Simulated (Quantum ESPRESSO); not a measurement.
Here is a Quantum ESPRESSO 7.5 calculation.

The input pw.in:

```
&CONTROL
  calculation = 'scf'
  prefix = 'pwscf'
  outdir = './tmp'
  pseudo_dir = './pseudo'
  tprnfor = .true.
  tstress = .true.
  disk_io = 'nowf'
/
&SYSTEM
  ibrav = 0
  nat = 4
  ntyp = 2
  ecutwfc = 55
  ecutrho = 440
  nbnd = 46
  occupations = 'smearing'
  smearing = 'fd'
  degauss = 0.00367493
/
&ELECTRONS
  conv_thr = 8d-10
  electron_maxstep = 120
  mixing_beta = 0.5
/
ATOMIC_SPECIES
Zn    65.3800 Zn_pbe_v1.uspp.F.UPF
Ir   192.2170 Ir_pbe_v1.2.uspp.F.UPF
CELL_PARAMETERS angstrom
  -2.7771790600    0.0000000000    0.0000000000
   0.0000000000    4.8102152300    0.0000000000
   1.3885895300   -2.4051076200   -4.1638620700
ATOMIC_POSITIONS crystal
Zn     0.2650933300    0.9032208600    0.4977016100
Zn     0.7650933300    0.4032208600    0.4977016100
Ir     0.0150933400    0.9865542000    0.9977016100
Ir     0.4547199900    0.5403374000    0.0068951600
K_POINTS automatic
10 7 7 0 0 0
```

Potentials or basis: SSSP 1.3 efficiency PBE.

Launch:

```console
$ OMP_NUM_THREADS=1 pw.x -in pw.in > pw.out
```

Q: What does it give for the band gap on the k mesh?

A: None (metal or under the smearing width).

Q: Predict the pressure.

A: 10.4 GPa.

Stress tensor (GPa, compression positive):
```
 8.59  6.81 -0.61
 6.81 12.38 -0.26
-0.61 -0.26 10.37
```

Caveat: forces of over 1 eV/Å show positions far from the minimum, so gaps and moduli don't describe the material at rest. Spin-orbit coupling is left out, which matters for the levels of Ir.

The PBE single point behind this (4 atoms in its input) took 6.9 min of wall time on one thread of AMD EPYC 9R45 (Zen 5). The host was shared with other jobs, which can slow a run.
